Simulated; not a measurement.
Program: an electronic-structure code.

Input:

```yaml
crystal:
  lattice:
    - [7.86, 0.0, 0.0]
    - [-3.93, 6.80696, 0.0]
    - [0.0, 0.0, 16.59]
  atoms:
    - { symbol: La, position: [0.16660741, 0.33326761, 0.15243383] }
    - { symbol: La, position: [0.33519105, 0.17022337, 0.3590587] }
    - { symbol: O, position: [0.125, 0.125, 0.0602773] }
    - { symbol: O, position: [0.375, 0.0, 0.0602773] }
    - { symbol: O, position: [0.0, 0.375, 0.0602773] }
    - { symbol: La, position: [0.16756729, 0.83468168, 0.15283223] }
    - { symbol: La, position: [0.32948014, 0.66593935, 0.35625531] }
    - { symbol: O, position: [0.125, 0.625, 0.0602773] }
    - { symbol: O, position: [0.375, 0.5, 0.0602773] }
    - { symbol: O, position: [0.0, 0.875, 0.0602773] }
    - { symbol: La, position: [0.66675727, 0.33236261, 0.15301963] }
    - { symbol: La, position: [0.83469309, 0.16509116, 0.35907586] }
    - { symbol: O, position: [0.625, 0.125, 0.0602773] }
    - { symbol: O, position: [0.875, 0.0, 0.0602773] }
    - { symbol: O, position: [0.5, 0.375, 0.0602773] }
    - { symbol: La, position: [0.66561395, 0.83363798, 0.15283114] }
    - { symbol: La, position: [0.83293429, 0.66746927, 0.34357796] }
    - { symbol: O, position: [0.625, 0.625, 0.0602773] }
    - { symbol: O, position: [0.875, 0.5, 0.0602773] }
    - { symbol: O, position: [0.5, 0.875, 0.0602773] }
    - { symbol: Cl, position: [0.16797665, 0.33665196, 0.45744412] }
    - { symbol: Cl, position: [0.49880941, -0.00203896, 0.45529727] }
basis:
  ecutwfc: 420.0
kpoints:
  mp_grid: { grid: [2, 2, 1] }
hamiltonian:
  xc: lda
  pseudopotentials: { kind: paw, paw: { folder: soft_1 } }
scf:
  occupations: { method: gaussian, width: 0.02 }
  lower_state_search: "off"
  max_iter: 60
neb:
  images: 5
  f_tol: 0.03
  initial_path: idpp
  max_iterations: 8
  optimiser: lbfgs
  constraints: [{ sites: [2, 3, 4, 7, 8, 9, 12, 13, 14, 17, 18, 19] }]
  final_atoms:
    - { symbol: La, position: [0.16879491, 0.33432498, 0.15361595] }
    - { symbol: La, position: [0.33492191, 0.18485308, 0.36147945] }
    - { symbol: O, position: [0.125, 0.12499999, 0.06027728] }
    - { symbol: O, position: [0.375, 0.0, 0.06027728] }
    - { symbol: O, position: [-1.0e-08, 0.37499998, 0.06027728] }
    - { symbol: La, position: [0.17227509, 0.83705156, 0.15364403] }
    - { symbol: La, position: [0.34741465, 0.6312972, 0.36346085] }
    - { symbol: O, position: [0.12499999, 0.62499997, 0.06027728] }
    - { symbol: O, position: [0.37499999, 0.49999998, 0.06027728] }
    - { symbol: O, position: [-2.0e-08, 0.87499996, 0.06027728] }
    - { symbol: La, position: [0.6677408, 0.33364067, 0.15252277] }
    - { symbol: La, position: [0.84283238, 0.16678299, 0.34433363] }
    - { symbol: O, position: [0.625, 0.12499999, 0.06027728] }
    - { symbol: O, position: [0.875, 0.0, 0.06027728] }
    - { symbol: O, position: [0.49999999, 0.37499998, 0.06027728] }
    - { symbol: La, position: [0.66648149, 0.83173031, 0.15301687] }
    - { symbol: La, position: [0.85103558, 0.65511115, 0.34258593] }
    - { symbol: O, position: [0.62499999, 0.62499997, 0.06027728] }
    - { symbol: O, position: [0.87499999, 0.49999998, 0.06027728] }
    - { symbol: O, position: [0.49999998, 0.87499996, 0.06027728] }
    - { symbol: Cl, position: [0.11331329, 0.29665731, 0.46663889] }
    - { symbol: Cl, position: [0.57973364, 0.52147589, 0.46390013] }
  order_check: true
  spring: -5.0
```

Run as:

```bash
$ dft run input.yaml --threads 2 --pin off --max-ram 5120MiB --backend cpu --events-out ev --progress --plain --runs-dir out
```

Question: What happens when this is run?

Answer: The program refused the input.

```
Error: invalid value for `neb.spring`: must be finite and > 0; got -5 eV/Å²
```

The LDA path search behind this (22 atoms in its input) lasted 0.02 s of wall time on 2 threads of Arm Neoverse V1. The host was shared with other jobs. The program was a development build.
